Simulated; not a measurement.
# SiAs+ (triplet): B2PLYP, RPA-PBE over a scan of the distance Si1–As2, cc-pVDZ

Aim: run SiAs+ (triplet) with these functionals over a scan of the distance Si1–As2, and hold them against the top wave-function level at the same points.

Computed with an electronic-structure code, Gaussian basis. Level: cc-pVDZ, all electrons in the functionals, frozen cores in the correlation of double hybrids and RPA.

The runs, in order: B2PLYP, RPA-PBE, at 1.893 Å; 2.052 Å; 2.324 Å; 2.518 Å; 2.859 Å; 3.267 Å; 3.661 Å; 4.283 Å; 5.015 Å; 6.163 Å; 7.878 Å.

3 further runs of the same task are left out: 2 for a known fault of the program, 1 that didn't finish. Runs told in other sessions of the task aren't counted.

**1. What is computed**

The geometry derives from a PBE0/def2-TZVP stationary point (not a proven minimum). One bond is set to the value named and the two fragments are kept rigid. No spin-orbit coupling is included. The filled d shell of As may be among the frozen orbitals whatever the setting's name suggests.

2 atoms, charge 1, spin multiplicity 3.

Atoms are counted from 1 here; the program's logs count them from 0.

Bond lengths: Si1–As2 2.324 Å.

No dispersion term is added.

The geometry shown and the zero of energy belong to the point 2.324 Å. The yardstick, FCI, and other wave-function levels (R restricted, U unrestricted, valence and pair active spaces) come from earlier runs.

**2. B2PLYP, 1.893 Å**

in.yaml reads:

```yaml
crystal:
  periodic: [false, false, false]
  atoms:
    - {symbol: Si, position_ang: [0.000000, 0.000000, 0.000000]}
    - {symbol: As, position_ang: [0.000000, 0.000000, 1.893000]}
basis:
  gaussian: {orbitals: cc-pVDZ}
total_charge: 1
magnetization: {spin_polarized: true, initial_magnetization: 2}
hamiltonian: {xc: {name: B2PLYP}}
correlation: {electrons: outside_noble_gas}
```

The run is started by

```sh
$ dft run in.yaml --threads 1 --pin off --events-out ev --progress --plain --max-ram 4096MiB --backend cpu
```

Output:

```text
Functional definition: B2PLYP
  name "B2PLYP"
  cite "Grimme, J. Chem. Phys. 124, 034108 (2006) doi:10.1063/1.2148954"
  cite "Becke, Phys. Rev. A 38, 3098 (1988) doi:10.1103/PhysRevA.38.3098"
  cite "Lee, Yang & Parr, Phys. Rev. B 37, 785 (1988) doi:10.1103/PhysRevB.37.785"
  parameter a = 0.53
  parameter c = 0.27
  exchange = (1 - a)*b88_x + a*exact_x
  correlation = (1 - c)*lyp_c + c*(mp2_os + mp2_ss)
514 factors; integrals over basis functions are off by at most 1.1e-3 eV
mean field evaluation 1: about -68689.0843 eV, gradient 1.1e1 eV
mean field evaluation 2: about -68689.0901 eV, gradient 1.1e1 eV
mean field evaluation 4: about -68689.9885 eV, gradient 2.2e0 eV
mean field evaluation 8: about -68690.0305 eV, gradient 2.9e-2 eV
mean field evaluation 16: about -68690.0306 eV, gradient 1.6e-5 eV
mean field -68690.03058560 eV, -2524.3120642458 hartree, gradient 6.9e-6 eV, S^2 2.007676; 2 other end points of the search recorded, 0 dependent functions left out
19 core orbitals not correlated: weight in the atoms' cores, before any rotation towards them, 0.999 or more for the frozen orbitals, at most 0.001 for the correlated occupied ones
reference -68690.03069364 eV, -2524.3120682161 hartree; 5, 3 occupied and 21, 23 virtual orbitals, 514 factors
second order -4.84150305 eV of doubles, -0.00000000 eV of singles
Total energy: -68691.33789946 eV, -2524.3601071441 hartree
```

Wall time 2 s (1 thread of AMD EPYC 7R13, shared host).

From the report: ⟨S²⟩ of the determinant 2.008 (pure triplet: 2.00).

**3. B2PLYP, 2.052 Å**

Edit in.yaml of step 2 so:

```diff
@@ -4,3 +4,3 @@
     - {symbol: Si, position_ang: [0.000000, 0.000000, 0.000000]}
-    - {symbol: As, position_ang: [0.000000, 0.000000, 1.893000]}
+    - {symbol: As, position_ang: [0.000000, 0.000000, 2.052000]}
 basis:
```

The command is unchanged.

Output, cut to the lines that bear on the results:

```text
Functional definition: B2PLYP
  name "B2PLYP"
  cite "Grimme, J. Chem. Phys. 124, 034108 (2006) doi:10.1063/1.2148954"
  cite "Becke, Phys. Rev. A 38, 3098 (1988) doi:10.1103/PhysRevA.38.3098"
  cite "Lee, Yang & Parr, Phys. Rev. B 37, 785 (1988) doi:10.1103/PhysRevB.37.785"
[...]
514 factors; integrals over basis functions are off by at most 8.8e-4 eV
[...]
mean field -68691.08907991 eV, -2524.3509631944 hartree, gradient 2.8e-6 eV, S^2 2.035321; 4 other end points of the search recorded, 0 dependent functions left out
19 core orbitals not correlated: weight in the atoms' cores, before any rotation towards them, 1.000 or more for the frozen orbitals, at most 0.000 for the correlated occupied ones
reference -68691.08918869 eV, -2524.3509671917 hartree; 5, 3 occupied and 21, 23 virtual orbitals, 514 factors
second order -4.22709674 eV of doubles, -0.00000000 eV of singles
Total energy: -68692.23050481 eV, -2524.3929097854 hartree
```

It took 4.5 s on 1 thread of AMD EPYC 7R13, shared host.

From the report: ⟨S²⟩ of the determinant 2.035 (pure triplet: 2.00).

**4. B2PLYP, 2.324 Å**

Edit in.yaml of step 3 so:

```diff
@@ -4,3 +4,3 @@
     - {symbol: Si, position_ang: [0.000000, 0.000000, 0.000000]}
-    - {symbol: As, position_ang: [0.000000, 0.000000, 2.052000]}
+    - {symbol: As, position_ang: [0.000000, 0.000000, 2.324200]}
 basis:
```

The command is unchanged.

Output, cut to the lines that bear on the results:

```text
Functional definition: B2PLYP
  name "B2PLYP"
  cite "Grimme, J. Chem. Phys. 124, 034108 (2006) doi:10.1063/1.2148954"
  cite "Becke, Phys. Rev. A 38, 3098 (1988) doi:10.1103/PhysRevA.38.3098"
  cite "Lee, Yang & Parr, Phys. Rev. B 37, 785 (1988) doi:10.1103/PhysRevB.37.785"
[...]
514 factors; integrals over basis functions are off by at most 1.0e-3 eV
[...]
mean field -68691.81834756 eV, -2524.3777632862 hartree, gradient 1.7e-6 eV, S^2 2.005639; 7 other end points of the search recorded, 0 dependent functions left out
19 core orbitals not correlated: weight in the atoms' cores, before any rotation towards them, 1.000 or more for the frozen orbitals, at most 0.000 for the correlated occupied ones
reference -68691.81845721 eV, -2524.3777673156 hartree; 5, 3 occupied and 21, 23 virtual orbitals, 514 factors
second order -4.39620493 eV of doubles, -0.00000000 eV of singles
Total energy: -68693.00543254 eV, -2524.4213878545 hartree
```

It took 4 s on 1 thread of AMD EPYC 7R13, shared host.

From the report: ⟨S²⟩ of the determinant 2.006 (pure triplet: 2.00).

**5. B2PLYP, 2.518 Å**

Edit in.yaml of step 4 so:

```diff
@@ -4,3 +4,3 @@
     - {symbol: Si, position_ang: [0.000000, 0.000000, 0.000000]}
-    - {symbol: As, position_ang: [0.000000, 0.000000, 2.324200]}
+    - {symbol: As, position_ang: [0.000000, 0.000000, 2.518000]}
 basis:
```

Same command.

Output, cut to the lines that bear on the results:

```text
Functional definition: B2PLYP
  name "B2PLYP"
  cite "Grimme, J. Chem. Phys. 124, 034108 (2006) doi:10.1063/1.2148954"
  cite "Becke, Phys. Rev. A 38, 3098 (1988) doi:10.1103/PhysRevA.38.3098"
  cite "Lee, Yang & Parr, Phys. Rev. B 37, 785 (1988) doi:10.1103/PhysRevB.37.785"
[...]
514 factors; integrals over basis functions are off by at most 1.2e-3 eV
[...]
mean field -68691.65936517 eV, -2524.3719207910 hartree, gradient 2.6e-6 eV, S^2 2.007527; 4 other end points of the search recorded, 0 dependent functions left out
19 core orbitals not correlated: weight in the atoms' cores, before any rotation towards them, 1.000 or more for the frozen orbitals, at most 0.000 for the correlated occupied ones
reference -68691.65947679 eV, -2524.3719248929 hartree; 5, 3 occupied and 21, 23 virtual orbitals, 514 factors
second order -4.54233156 eV of doubles, -0.00000000 eV of singles
Total energy: -68692.88590631 eV, -2524.4169953466 hartree
```

Run time: 2.1 s. Hardware: 1 thread of AMD EPYC 7R13, shared host.

From the report: ⟨S²⟩ of the determinant 2.008 (pure triplet: 2.00).

From 2.324 Å: +2.8 kcal/mol.

**6. B2PLYP, 2.859 Å**

Edit in.yaml of step 5 so:

```diff
@@ -4,3 +4,3 @@
     - {symbol: Si, position_ang: [0.000000, 0.000000, 0.000000]}
-    - {symbol: As, position_ang: [0.000000, 0.000000, 2.518000]}
+    - {symbol: As, position_ang: [0.000000, 0.000000, 2.859000]}
 basis:
```

The command is unchanged.

Output, cut to the lines that bear on the results:

```text
Functional definition: B2PLYP
  name "B2PLYP"
  cite "Grimme, J. Chem. Phys. 124, 034108 (2006) doi:10.1063/1.2148954"
  cite "Becke, Phys. Rev. A 38, 3098 (1988) doi:10.1103/PhysRevA.38.3098"
  cite "Lee, Yang & Parr, Phys. Rev. B 37, 785 (1988) doi:10.1103/PhysRevB.37.785"
[...]
514 factors; integrals over basis functions are off by at most 9.9e-4 eV
[...]
mean field -68690.96026308 eV, -2524.3462292631 hartree, gradient 3.5e-6 eV, S^2 2.051144; 8 other end points of the search recorded, 0 dependent functions left out
19 core orbitals not correlated: weight in the atoms' cores, before any rotation towards them, 1.000 or more for the frozen orbitals, at most 0.000 for the correlated occupied ones
reference -68690.96037957 eV, -2524.3462335439 hartree; 5, 3 occupied and 21, 23 virtual orbitals, 514 factors
second order -4.52307118 eV of doubles, -0.00000000 eV of singles
Total energy: -68692.18160879 eV, -2524.3911128899 hartree
```

Run time: 3.7 s. Hardware: 1 thread of AMD EPYC 7R13, shared host.

From the report: ⟨S²⟩ of the determinant 2.051 (pure triplet: 2.00).

From 2.324 Å: +19.0 kcal/mol.

**7. B2PLYP, 3.267 Å**

Edit in.yaml of step 6 so:

```diff
@@ -4,3 +4,3 @@
     - {symbol: Si, position_ang: [0.000000, 0.000000, 0.000000]}
-    - {symbol: As, position_ang: [0.000000, 0.000000, 2.859000]}
+    - {symbol: As, position_ang: [0.000000, 0.000000, 3.267000]}
 basis:
```

Launched as before.

Output, cut to the lines that bear on the results:

```text
Functional definition: B2PLYP
  name "B2PLYP"
  cite "Grimme, J. Chem. Phys. 124, 034108 (2006) doi:10.1063/1.2148954"
  cite "Becke, Phys. Rev. A 38, 3098 (1988) doi:10.1103/PhysRevA.38.3098"
  cite "Lee, Yang & Parr, Phys. Rev. B 37, 785 (1988) doi:10.1103/PhysRevB.37.785"
[...]
514 factors; integrals over basis functions are off by at most 8.8e-4 eV
[...]
mean field -68690.31803760 eV, -2524.3226279119 hartree, gradient 2.0e-6 eV, S^2 2.715268; 9 other end points of the search recorded, 0 dependent functions left out
19 core orbitals not correlated: weight in the atoms' cores, before any rotation towards them, 1.000 or more for the frozen orbitals, at most 0.000 for the correlated occupied ones
reference -68690.31815716 eV, -2524.3226323057 hartree; 5, 3 occupied and 21, 23 virtual orbitals, 514 factors
second order -3.57321254 eV of doubles, -0.00000000 eV of singles
Total energy: -68691.28292455 eV, -2524.3580868533 hartree
```

Run time: 9 s. Hardware: 1 thread of AMD EPYC 7R13, shared host.

From the report: ⟨S²⟩ of the determinant 2.715 (pure triplet: 2.00). The determinant of B2PLYP (⟨S²⟩ 2.72) is far from a pure spin state, so its energy mixes those of several spin states; that is harmless only where they are near-degenerate.

From 2.324 Å: +39.7 kcal/mol.

**8. B2PLYP, 3.661 Å**

Edit in.yaml of step 7 so:

```diff
@@ -4,3 +4,3 @@
     - {symbol: Si, position_ang: [0.000000, 0.000000, 0.000000]}
-    - {symbol: As, position_ang: [0.000000, 0.000000, 3.267000]}
+    - {symbol: As, position_ang: [0.000000, 0.000000, 3.661000]}
 basis:
```

Same command.

Output, cut to the lines that bear on the results:

```text
Functional definition: B2PLYP
  name "B2PLYP"
  cite "Grimme, J. Chem. Phys. 124, 034108 (2006) doi:10.1063/1.2148954"
  cite "Becke, Phys. Rev. A 38, 3098 (1988) doi:10.1103/PhysRevA.38.3098"
  cite "Lee, Yang & Parr, Phys. Rev. B 37, 785 (1988) doi:10.1103/PhysRevB.37.785"
[...]
514 factors; integrals over basis functions are off by at most 3.6e-4 eV
[...]
mean field -68690.05113911 eV, -2524.3128195735 hartree, gradient 4.9e-9 eV, S^2 3.000179; 15 other end points of the search recorded, 0 dependent functions left out
19 core orbitals not correlated: weight in the atoms' cores, before any rotation towards them, 1.000 or more for the frozen orbitals, at most 0.000 for the correlated occupied ones
reference -68690.05126203 eV, -2524.3128240907 hartree; 5, 3 occupied and 21, 23 virtual orbitals, 514 factors
second order -3.24765727 eV of doubles, -0.00000000 eV of singles
Total energy: -68690.92812950 eV, -2524.3450483756 hartree
```

It took 18 s on 1 thread of AMD EPYC 7R13, shared host.

From the report: ⟨S²⟩ of the determinant 3.000 (pure triplet: 2.00). The determinant of B2PLYP (⟨S²⟩ 3.00) is far from a pure spin state, so its energy mixes those of several spin states; that is harmless only where they are near-degenerate.

From 2.324 Å: +47.9 kcal/mol.

**9. B2PLYP, 4.283 Å**

Edit in.yaml of step 8 so:

```diff
@@ -4,3 +4,3 @@
     - {symbol: Si, position_ang: [0.000000, 0.000000, 0.000000]}
-    - {symbol: As, position_ang: [0.000000, 0.000000, 3.661000]}
+    - {symbol: As, position_ang: [0.000000, 0.000000, 4.283000]}
 basis:
```

Same command.

Output, cut to the lines that bear on the results:

```text
Functional definition: B2PLYP
  name "B2PLYP"
  cite "Grimme, J. Chem. Phys. 124, 034108 (2006) doi:10.1063/1.2148954"
  cite "Becke, Phys. Rev. A 38, 3098 (1988) doi:10.1103/PhysRevA.38.3098"
  cite "Lee, Yang & Parr, Phys. Rev. B 37, 785 (1988) doi:10.1103/PhysRevB.37.785"
[...]
516 factors; integrals over basis functions are off by at most 1.7e-4 eV
[...]
mean field -68689.79443546 eV, -2524.3033858881 hartree, gradient 1.1e-6 eV, S^2 3.006309; 8 other end points of the search recorded, 0 dependent functions left out
19 core orbitals not correlated: weight in the atoms' cores, before any rotation towards them, 1.000 or more for the frozen orbitals, at most 0.000 for the correlated occupied ones
reference -68689.79456670 eV, -2524.3033907113 hartree; 5, 3 occupied and 21, 23 virtual orbitals, 516 factors
second order -3.19248315 eV of doubles, -0.00000000 eV of singles
Total energy: -68690.65653715 eV, -2524.3350675411 hartree
```

Run time: 5.5 s. Hardware: 1 thread of AMD EPYC 7R13, shared host.

From the report: ⟨S²⟩ of the determinant 3.006 (pure triplet: 2.00). The determinant of B2PLYP (⟨S²⟩ 3.01) is far from a pure spin state, so its energy mixes those of several spin states; that is harmless only where they are near-degenerate.

From 2.324 Å: +54.2 kcal/mol.

**10. B2PLYP, 5.015 Å**

Edit in.yaml of step 9 so:

```diff
@@ -4,3 +4,3 @@
     - {symbol: Si, position_ang: [0.000000, 0.000000, 0.000000]}
-    - {symbol: As, position_ang: [0.000000, 0.000000, 4.283000]}
+    - {symbol: As, position_ang: [0.000000, 0.000000, 5.015000]}
 basis:
```

Launched as before.

Output, cut to the lines that bear on the results:

```text
Functional definition: B2PLYP
  name "B2PLYP"
  cite "Grimme, J. Chem. Phys. 124, 034108 (2006) doi:10.1063/1.2148954"
  cite "Becke, Phys. Rev. A 38, 3098 (1988) doi:10.1103/PhysRevA.38.3098"
  cite "Lee, Yang & Parr, Phys. Rev. B 37, 785 (1988) doi:10.1103/PhysRevB.37.785"
[...]
514 factors; integrals over basis functions are off by at most 3.0e-4 eV
[...]
mean field -68689.62923404 eV, -2524.2973148481 hartree, gradient 2.8e-6 eV, S^2 3.007079; 12 other end points of the search recorded, 0 dependent functions left out
19 core orbitals not correlated: weight in the atoms' cores, before any rotation towards them, 1.000 or more for the frozen orbitals, at most 0.000 for the correlated occupied ones
reference -68689.62937142 eV, -2524.2973198967 hartree; 5, 3 occupied and 21, 23 virtual orbitals, 514 factors
second order -3.15425555 eV of doubles, -0.00000000 eV of singles
Total energy: -68690.48102042 eV, -2524.3286174201 hartree
```

It took 13 s on 1 thread of AMD EPYC 7R13, shared host.

From the report: ⟨S²⟩ of the determinant 3.007 (pure triplet: 2.00). The determinant of B2PLYP (⟨S²⟩ 3.01) is far from a pure spin state, so its energy mixes those of several spin states; that is harmless only where they are near-degenerate.

From 2.324 Å: +58.2 kcal/mol.

**11. B2PLYP, 6.163 Å**

Edit in.yaml of step 10 so:

```diff
@@ -4,3 +4,3 @@
     - {symbol: Si, position_ang: [0.000000, 0.000000, 0.000000]}
-    - {symbol: As, position_ang: [0.000000, 0.000000, 5.015000]}
+    - {symbol: As, position_ang: [0.000000, 0.000000, 6.163000]}
 basis:
```

Same command.

Output, cut to the lines that bear on the results:

```text
Functional definition: B2PLYP
  name "B2PLYP"
  cite "Grimme, J. Chem. Phys. 124, 034108 (2006) doi:10.1063/1.2148954"
  cite "Becke, Phys. Rev. A 38, 3098 (1988) doi:10.1103/PhysRevA.38.3098"
  cite "Lee, Yang & Parr, Phys. Rev. B 37, 785 (1988) doi:10.1103/PhysRevB.37.785"
[...]
514 factors; integrals over basis functions are off by at most 1.2e-4 eV
[...]
mean field -68689.54488839 eV, -2524.2942152025 hartree, gradient 3.6e-9 eV, S^2 3.007029; 9 other end points of the search recorded, 0 dependent functions left out
19 core orbitals not correlated: weight in the atoms' cores, before any rotation towards them, 1.000 or more for the frozen orbitals, at most 0.000 for the correlated occupied ones
reference -68689.54504336 eV, -2524.2942208975 hartree; 5, 3 occupied and 21, 23 virtual orbitals, 514 factors
second order -3.12386665 eV of doubles, -0.00000000 eV of singles
Total energy: -68690.38848735 eV, -2524.3252168926 hartree
```

It took 9 s on 1 thread of AMD EPYC 7R13, shared host.

From the report: ⟨S²⟩ of the determinant 3.007 (pure triplet: 2.00). The determinant of B2PLYP (⟨S²⟩ 3.01) is far from a pure spin state, so its energy mixes those of several spin states; that is harmless only where they are near-degenerate.

From 2.324 Å: +60.3 kcal/mol.

**12. B2PLYP, 7.878 Å**

Edit in.yaml of step 11 so:

```diff
@@ -4,3 +4,3 @@
     - {symbol: Si, position_ang: [0.000000, 0.000000, 0.000000]}
-    - {symbol: As, position_ang: [0.000000, 0.000000, 6.163000]}
+    - {symbol: As, position_ang: [0.000000, 0.000000, 7.878000]}
 basis:
```

Same command.

Output, cut to the lines that bear on the results:

```text
Functional definition: B2PLYP
  name "B2PLYP"
  cite "Grimme, J. Chem. Phys. 124, 034108 (2006) doi:10.1063/1.2148954"
  cite "Becke, Phys. Rev. A 38, 3098 (1988) doi:10.1103/PhysRevA.38.3098"
  cite "Lee, Yang & Parr, Phys. Rev. B 37, 785 (1988) doi:10.1103/PhysRevB.37.785"
[...]
514 factors; integrals over basis functions are off by at most 9.6e-5 eV
[...]
mean field -68689.53029216 eV, -2524.2936788011 hartree, gradient 3.0e-10 eV, S^2 3.007118; 16 other end points of the search recorded, 0 dependent functions left out
19 core orbitals not correlated: weight in the atoms' cores, before any rotation towards them, 1.000 or more for the frozen orbitals, at most 0.000 for the correlated occupied ones
reference -68689.53046081 eV, -2524.2936849988 hartree; 5, 3 occupied and 21, 23 virtual orbitals, 514 factors
second order -3.13717609 eV of doubles, -0.00000000 eV of singles
Total energy: -68690.37749835 eV, -2524.3248130544 hartree
```

It took 57 s on 1 thread of AMD EPYC 7R13, shared host.

From the report: ⟨S²⟩ of the determinant 3.007 (pure triplet: 2.00). The determinant of B2PLYP (⟨S²⟩ 3.01) is far from a pure spin state, so its energy mixes those of several spin states; that is harmless only where they are near-degenerate.

From 2.324 Å: +60.6 kcal/mol.

**13. RPA-PBE, 1.893 Å**

in.yaml reads:

```yaml
crystal:
  periodic: [false, false, false]
  atoms:
    - {symbol: Si, position_ang: [0.000000, 0.000000, 0.000000]}
    - {symbol: As, position_ang: [0.000000, 0.000000, 1.893000]}
basis:
  gaussian: {orbitals: cc-pVDZ}
total_charge: 1
magnetization: {spin_polarized: true, initial_magnetization: 2}
hamiltonian: {xc: {name: PBE}}
correlation: {method: rpa, electrons: outside_noble_gas}
```

Same command.

Output, cut to the lines that bear on the results:

```text
Functional definition: PBE
  name "PBE"
  cite "Perdew, Burke & Ernzerhof, Phys. Rev. Lett. 77, 3865 (1996) doi:10.1103/PhysRevLett.77.3865"
  parent pbe
[...]
514 factors; integrals over basis functions are off by at most 1.1e-3 eV
[...]
mean field -68692.97783932 eV, -2524.4203738223 hartree, gradient 1.7e-6 eV, S^2 2.002308; 9 other end points of the search recorded, 0 dependent functions left out
19 core orbitals not correlated: weight in the atoms' cores, before any rotation towards them, 0.999 or more for the frozen orbitals, at most 0.001 for the correlated occupied ones
reference -68645.79656219 eV, -2522.6864938684 hartree; 5, 3 occupied and 21, 23 virtual orbitals, 514 factors
Total energy: -68652.84086726 eV, -2522.9453673048 hartree
```

Run time: 3.3 s. Hardware: 1 thread of AMD EPYC 7R13, shared host.

From the report: ⟨S²⟩ of the determinant 2.002 (pure triplet: 2.00).

**14. RPA-PBE, 2.052 Å**

Edit in.yaml of step 13 so:

```diff
@@ -4,3 +4,3 @@
     - {symbol: Si, position_ang: [0.000000, 0.000000, 0.000000]}
-    - {symbol: As, position_ang: [0.000000, 0.000000, 1.893000]}
+    - {symbol: As, position_ang: [0.000000, 0.000000, 2.052000]}
 basis:
```

The command is unchanged.

Output, cut to the lines that bear on the results:

```text
Functional definition: PBE
  name "PBE"
  cite "Perdew, Burke & Ernzerhof, Phys. Rev. Lett. 77, 3865 (1996) doi:10.1103/PhysRevLett.77.3865"
  parent pbe
[...]
514 factors; integrals over basis functions are off by at most 8.8e-4 eV
[...]
mean field -68693.99029950 eV, -2524.4575810477 hartree, gradient 6.3e-6 eV, S^2 2.002689; 9 other end points of the search recorded, 0 dependent functions left out
19 core orbitals not correlated: weight in the atoms' cores, before any rotation towards them, 0.999 or more for the frozen orbitals, at most 0.000 for the correlated occupied ones
reference -68646.71206984 eV, -2522.7201381539 hartree; 5, 3 occupied and 21, 23 virtual orbitals, 514 factors
Total energy: -68654.00661946 eV, -2522.9882079082 hartree
```

Run time: 4.1 s. Hardware: 1 thread of AMD EPYC 7R13, shared host.

From the report: ⟨S²⟩ of the determinant 2.003 (pure triplet: 2.00).

**15. RPA-PBE, 2.324 Å**

Edit in.yaml of step 14 so:

```diff
@@ -4,3 +4,3 @@
     - {symbol: Si, position_ang: [0.000000, 0.000000, 0.000000]}
-    - {symbol: As, position_ang: [0.000000, 0.000000, 2.052000]}
+    - {symbol: As, position_ang: [0.000000, 0.000000, 2.324200]}
 basis:
```

The command is unchanged.

Output, cut to the lines that bear on the results:

```text
Functional definition: PBE
  name "PBE"
  cite "Perdew, Burke & Ernzerhof, Phys. Rev. Lett. 77, 3865 (1996) doi:10.1103/PhysRevLett.77.3865"
  parent pbe
[...]
514 factors; integrals over basis functions are off by at most 1.0e-3 eV
[...]
mean field -68694.58995284 eV, -2524.4796179013 hartree, gradient 3.5e-6 eV, S^2 2.003997; 7 other end points of the search recorded, 0 dependent functions left out
19 core orbitals not correlated: weight in the atoms' cores, before any rotation towards them, 1.000 or more for the frozen orbitals, at most 0.000 for the correlated occupied ones
reference -68647.72320586 eV, -2522.7572967172 hartree; 5, 3 occupied and 21, 23 virtual orbitals, 514 factors
Total energy: -68654.78618901 eV, -2523.0168565608 hartree
```

Wall time 3.1 s (1 thread of AMD EPYC 7R13, shared host).

From the report: ⟨S²⟩ of the determinant 2.004 (pure triplet: 2.00).

(Part 1 of 2 ends here.)
